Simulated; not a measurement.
# Al2O3: freezing in a mode, part 2 of 2

This session takes Al2O3 and sets out to trace the energy along mode 4.

DFT r2SCAN, scalar-relativistic, plane waves, PAW. The steps go on from the part before.

## 9. At x = -0.090 Å

Input file input.yaml:

```yaml
crystal:
  lattice:
    - [4.6289548192, 0.0, 0.0]
    - [0.0, 9.6087998593, 0.0]
    - [0.0, 0.0, 2.9954281786]
  atoms:
    - { symbol: Al, position: [0.4282871518, 0.3296879224, 0.5] }
    - { symbol: Al, position: [0.5717128482, 0.6703120776, 0.5] }
    - { symbol: Al, position: [0.9282871518, 0.1703120776, 0.0] }
    - { symbol: Al, position: [0.0717128482, 0.8296879224, 0.0] }
    - { symbol: O, position: [0.7506931255, 0.2260863998, 0.5] }
    - { symbol: O, position: [0.0, 0.0, 0.0] }
    - { symbol: O, position: [0.7493068745, 0.7260863998, 0.0] }
    - { symbol: O, position: [0.2506931255, 0.2739136002, 0.0] }
    - { symbol: O, position: [0.2493068745, 0.7739136002, 0.5] }
    - { symbol: O, position: [0.5, 0.5, 0.5] }
basis:
  ecutwfc: 500
kpoints:
  mp_grid: { grid: [6, 4, 8] }
hamiltonian:
  xc: r2scan
scf:
  occupations: { method: gaussian, width: 0.05 }
output:
  forces: true
  stress: true
  eigenvalues: true
```

Launch:

```bash
$ dft run input.yaml --threads 2 --pin off --max-ram 5120MiB --backend cpu --events-out ev --progress --plain --runs-dir out
```

Log (excerpt; [...] marks lines left out):

```text
[...]
SCF converged after 8 iterations
Free energy (F): -5589.287274 eV
[...]
E sigma→0 (E₀):  -5589.287274 eV
Fermi energy:    4.930686 eV
[...]
--- Forces (eV/Å), atoms counted from 1 ---
  atom   1  Al    -0.01567010     0.02560829    -0.00000000
  atom   2  Al     0.01567010    -0.02560829     0.00000000
  atom   3  Al    -0.01567010    -0.02560829    -0.00000000
  atom   4  Al     0.01567010     0.02560829     0.00000000
  atom   5  O     -0.01727766    -0.00091682     0.00000000
  atom   6  O      0.00000000    -0.00000000     0.00000000
  atom   7  O      0.01727766    -0.00091682    -0.00000000
  atom   8  O     -0.01727766     0.00091682     0.00000000
[...]
--- Stress (GPa, compression-positive) ---
        1.243319       0.000000       0.000000
        0.000000       1.181728       0.000000
        0.000000       0.000000       0.867554
  P = ⅓ Tr σ = 1.0975 GPa (10.975 kbar)
--- Band table (eV; the first three rows and the last of 60) ---
[...]
```

Wall time 18 s (2 threads of Intel Xeon Platinum 8488C (Sapphire Rapids), shared host); peak memory 0.84 GiB.

## 10. Point x = 0.060 Å

Input file input.yaml:

```yaml
crystal:
  lattice:
    - [4.6289548192, 0.0, 0.0]
    - [0.0, 9.6087998593, 0.0]
    - [0.0, 0.0, 2.9954281786]
  atoms:
    - { symbol: Al, position: [0.4060714373, 0.3315411787, 0.5] }
    - { symbol: Al, position: [0.5939285627, 0.6684588213, 0.5] }
    - { symbol: Al, position: [0.9060714373, 0.1684588213, 0.0] }
    - { symbol: Al, position: [0.0939285627, 0.8315411787, 0.0] }
    - { symbol: O, position: [0.7206154424, 0.2202774903, 0.5] }
    - { symbol: O, position: [0.0, 0.0, 0.0] }
    - { symbol: O, position: [0.7793845576, 0.7202774903, 0.0] }
    - { symbol: O, position: [0.2206154424, 0.2797225097, 0.0] }
    - { symbol: O, position: [0.2793845576, 0.7797225097, 0.5] }
    - { symbol: O, position: [0.5, 0.5, 0.5] }
basis:
  ecutwfc: 500
kpoints:
  mp_grid: { grid: [6, 4, 8] }
hamiltonian:
  xc: r2scan
scf:
  occupations: { method: gaussian, width: 0.05 }
output:
  forces: true
  stress: true
  eigenvalues: true
```

Launch:

```bash
$ dft run input.yaml --threads 2 --pin off --max-ram 5120MiB --backend cpu --events-out ev --progress --plain --runs-dir out
```

Log (excerpt; [...] marks lines left out):

```text
Warning: RAYON_NUM_THREADS=2 ignored (pool sized by the plan → 2); use --threads N
[...]
Pseudopotentials: kind: paw
Pseudopotential: Al, paw, valence charge 3, recommended cutoff 500 eV (meta_gga), Al.paw
Pseudopotential: O, paw, valence charge 6, recommended cutoff 500 eV (meta_gga), O.paw
Functional definition: r2SCAN
[...]
Crystal: 10 atoms, lattice volume = 133.233 Å³
Basis set: ecut = 500 eV, 3421 PW (Γ), exchange–correlation on 144×288×96 points (64 copies of the dense FFT grid, shifted against one another)
Bands: 34, of which v1, the nominal top of the filled ones, is band 24 counted from 1 (23 counted from 0)
Symmetry: 8 space group operations
Space group: Pnnm (ITA 58), of the structure as read, at distance tolerance 5.1e-5 Å
k-points: 60 of 192
[...]
SCF converged after 8 iterations
Free energy (F): -5589.289604 eV
[...]
E sigma→0 (E₀):  -5589.289604 eV
Fermi energy:    4.914840 eV
[...]
--- Forces (eV/Å), atoms counted from 1 ---
  atom   1  Al     0.02167203     0.00369114    -0.00000000
  atom   2  Al    -0.02167203    -0.00369114     0.00000000
  atom   3  Al     0.02167203    -0.00369114    -0.00000000
  atom   4  Al    -0.02167203     0.00369114     0.00000000
  atom   5  O      0.01430461     0.00952635     0.00000000
  atom   6  O      0.00000000     0.00000000     0.00000000
  atom   7  O     -0.01430461     0.00952635    -0.00000000
  atom   8  O      0.01430461    -0.00952635     0.00000000
[...]
--- Stress (GPa, compression-positive) ---
       -0.991961       0.000000       0.000000
        0.000000      -1.105126       0.000000
        0.000000       0.000000      -0.591928
  P = ⅓ Tr σ = -0.8963 GPa (-8.963 kbar)
--- Band table (eV; the first three rows and the last of 60) ---
[...]
```

Wall time 19 s (2 threads of Intel Xeon Platinum 8488C (Sapphire Rapids), shared host); peak memory 0.84 GiB.

## 11. Point x = -0.030 Å

Input file input.yaml:

```yaml
crystal:
  lattice:
    - [4.6289548192, 0.0, 0.0]
    - [0.0, 9.6087998593, 0.0]
    - [0.0, 0.0, 2.9954281786]
  atoms:
    - { symbol: Al, position: [0.419400866, 0.3304292249, 0.5] }
    - { symbol: Al, position: [0.580599134, 0.6695707751, 0.5] }
    - { symbol: Al, position: [0.919400866, 0.1695707751, 0.0] }
    - { symbol: Al, position: [0.080599134, 0.8304292249, 0.0] }
    - { symbol: O, position: [0.7386620522, 0.223762836, 0.5] }
    - { symbol: O, position: [0.0, 0.0, 0.0] }
    - { symbol: O, position: [0.7613379478, 0.723762836, 0.0] }
    - { symbol: O, position: [0.2386620522, 0.276237164, 0.0] }
    - { symbol: O, position: [0.2613379478, 0.776237164, 0.5] }
    - { symbol: O, position: [0.5, 0.5, 0.5] }
basis:
  ecutwfc: 500
kpoints:
  mp_grid: { grid: [6, 4, 8] }
hamiltonian:
  xc: r2scan
scf:
  occupations: { method: gaussian, width: 0.05 }
output:
  forces: true
  stress: true
  eigenvalues: true
```

Launch:

```bash
$ dft run input.yaml --threads 2 --pin off --max-ram 5120MiB --backend cpu --events-out ev --progress --plain --runs-dir out
```

Log (excerpt; [...] marks lines left out):

```text
Warning: RAYON_NUM_THREADS=2 ignored (pool sized by the plan → 2); use --threads N
[...]
Pseudopotentials: kind: paw
Pseudopotential: Al, paw, valence charge 3, recommended cutoff 500 eV (meta_gga), Al.paw
Pseudopotential: O, paw, valence charge 6, recommended cutoff 500 eV (meta_gga), O.paw
Functional definition: r2SCAN
[...]
Crystal: 10 atoms, lattice volume = 133.233 Å³
Basis set: ecut = 500 eV, 3421 PW (Γ), exchange–correlation on 144×288×96 points (64 copies of the dense FFT grid, shifted against one another)
Bands: 34, of which v1, the nominal top of the filled ones, is band 24 counted from 1 (23 counted from 0)
Symmetry: 8 space group operations
Space group: Pnnm (ITA 58), of the structure as read, at distance tolerance 5.1e-5 Å
k-points: 60 of 192
[...]
SCF converged after 8 iterations
Free energy (F): -5589.292453 eV
[...]
E sigma→0 (E₀):  -5589.292453 eV
Fermi energy:    4.923168 eV
[...]
--- Forces (eV/Å), atoms counted from 1 ---
  atom   1  Al    -0.00600804     0.00001426    -0.00000000
  atom   2  Al     0.00600804    -0.00001426     0.00000000
  atom   3  Al    -0.00600804    -0.00001426    -0.00000000
  atom   4  Al     0.00600804     0.00001426     0.00000000
  atom   5  O     -0.00786233    -0.00122434     0.00000000
  atom   6  O      0.00000000    -0.00000000    -0.00000000
  atom   7  O      0.00786233    -0.00122434    -0.00000000
  atom   8  O     -0.00786233     0.00122434     0.00000000
[...]
--- Stress (GPa, compression-positive) ---
        0.426038       0.000000       0.000000
        0.000000       0.480977       0.000000
        0.000000       0.000000       0.304076
  P = ⅓ Tr σ = 0.4037 GPa (4.037 kbar)
--- Band table (eV; the first three rows and the last of 60) ---
[...]
```

It took 19 s on 2 threads of Intel Xeon Platinum 8488C (Sapphire Rapids), shared host; peak memory 0.84 GiB.

## 12. At x = 0.105 Å

Input file input.yaml:

```yaml
crystal:
  lattice:
    - [4.6289548192, 0.0, 0.0]
    - [0.0, 9.6087998593, 0.0]
    - [0.0, 0.0, 2.9954281786]
  atoms:
    - { symbol: Al, position: [0.3994067229, 0.3320971556, 0.5] }
    - { symbol: Al, position: [0.6005932771, 0.6679028444, 0.5] }
    - { symbol: Al, position: [0.8994067229, 0.1679028444, 0.0] }
    - { symbol: Al, position: [0.1005932771, 0.8320971556, 0.0] }
    - { symbol: O, position: [0.7115921374, 0.2185348175, 0.5] }
    - { symbol: O, position: [0.0, 0.0, 0.0] }
    - { symbol: O, position: [0.7884078626, 0.7185348175, 0.0] }
    - { symbol: O, position: [0.2115921374, 0.2814651825, 0.0] }
    - { symbol: O, position: [0.2884078626, 0.7814651825, 0.5] }
    - { symbol: O, position: [0.5, 0.5, 0.5] }
basis:
  ecutwfc: 500
kpoints:
  mp_grid: { grid: [6, 4, 8] }
hamiltonian:
  xc: r2scan
scf:
  occupations: { method: gaussian, width: 0.05 }
output:
  forces: true
  stress: true
  eigenvalues: true
```

Launch:

```bash
$ dft run input.yaml --threads 2 --pin off --max-ram 5120MiB --backend cpu --events-out ev --progress --plain --runs-dir out
```

Log (excerpt; [...] marks lines left out):

```text
Warning: RAYON_NUM_THREADS=2 ignored (pool sized by the plan → 2); use --threads N
[...]
Pseudopotentials: kind: paw
Pseudopotential: Al, paw, valence charge 3, recommended cutoff 500 eV (meta_gga), Al.paw
Pseudopotential: O, paw, valence charge 6, recommended cutoff 500 eV (meta_gga), O.paw
Functional definition: r2SCAN
[...]
Crystal: 10 atoms, lattice volume = 133.233 Å³
Basis set: ecut = 500 eV, 3421 PW (Γ), exchange–correlation on 144×288×96 points (64 copies of the dense FFT grid, shifted against one another)
Bands: 34, of which v1, the nominal top of the filled ones, is band 24 counted from 1 (23 counted from 0)
Symmetry: 8 space group operations
Space group: Pnnm (ITA 58), of the structure as read, at distance tolerance 5.1e-5 Å
k-points: 60 of 192
[...]
SCF converged after 8 iterations
Free energy (F): -5589.281347 eV
[...]
E sigma→0 (E₀):  -5589.281347 eV
Fermi energy:    4.911852 eV
[...]
--- Forces (eV/Å), atoms counted from 1 ---
  atom   1  Al     0.04235383     0.02300716    -0.00000000
  atom   2  Al    -0.04235383    -0.02300716     0.00000000
  atom   3  Al     0.04235383    -0.02300716    -0.00000000
  atom   4  Al    -0.04235383     0.02300716     0.00000000
  atom   5  O      0.02978541     0.02044378     0.00000000
  atom   6  O      0.00000000    -0.00000000    -0.00000000
  atom   7  O     -0.02978541     0.02044378    -0.00000000
  atom   8  O      0.02978541    -0.02044378     0.00000000
[...]
--- Stress (GPa, compression-positive) ---
       -1.789584       0.000000       0.000000
        0.000000      -2.120038       0.000000
        0.000000       0.000000      -1.059228
  P = ⅓ Tr σ = -1.6563 GPa (-16.563 kbar)
--- Band table (eV; the first three rows and the last of 60) ---
[...]
```

Run time: 19 s. Hardware: 2 threads of Intel Xeon Platinum 8488C (Sapphire Rapids), shared host; peak memory 0.84 GiB.

## 13. All points together

All points in order; energies are free energies above the reference cell:

```
 x (Å)  ΔE (meV/cell)  force along the mode (eV/Å)  pressure (GPa)  gap on the mesh (eV)
-0.120            9.9                        0.148             1.4                  4.16
-0.090            5.9                        0.121             1.1                  4.15
-0.060            2.8                        0.087             0.8                  4.14
-0.030            0.7                        0.048             0.4                  4.13
 0.000            0.0                        0.000             0.0                  4.12
 0.030            0.9                       -0.058            -0.4                  4.11
 0.060            3.6                       -0.125            -0.9                  4.09
 0.090            8.5                       -0.203            -1.4                  4.08
 0.105           11.8                       -0.246            -1.7                  4.07
 0.120           15.9                       -0.293            -1.9                  4.05
```

## 14. Summary of results

What follows sums up all 2 parts.

| quantity | value |
| --- | --- |
| harmonic wavenumber of the mode | 64 cm⁻¹ |
| the same from the force at an amplitude of 0.030 Å | 64 cm⁻¹ |

No sampled point lies below the undisturbed cell. The gap on the mesh stays between 4.05 and 4.16 eV.
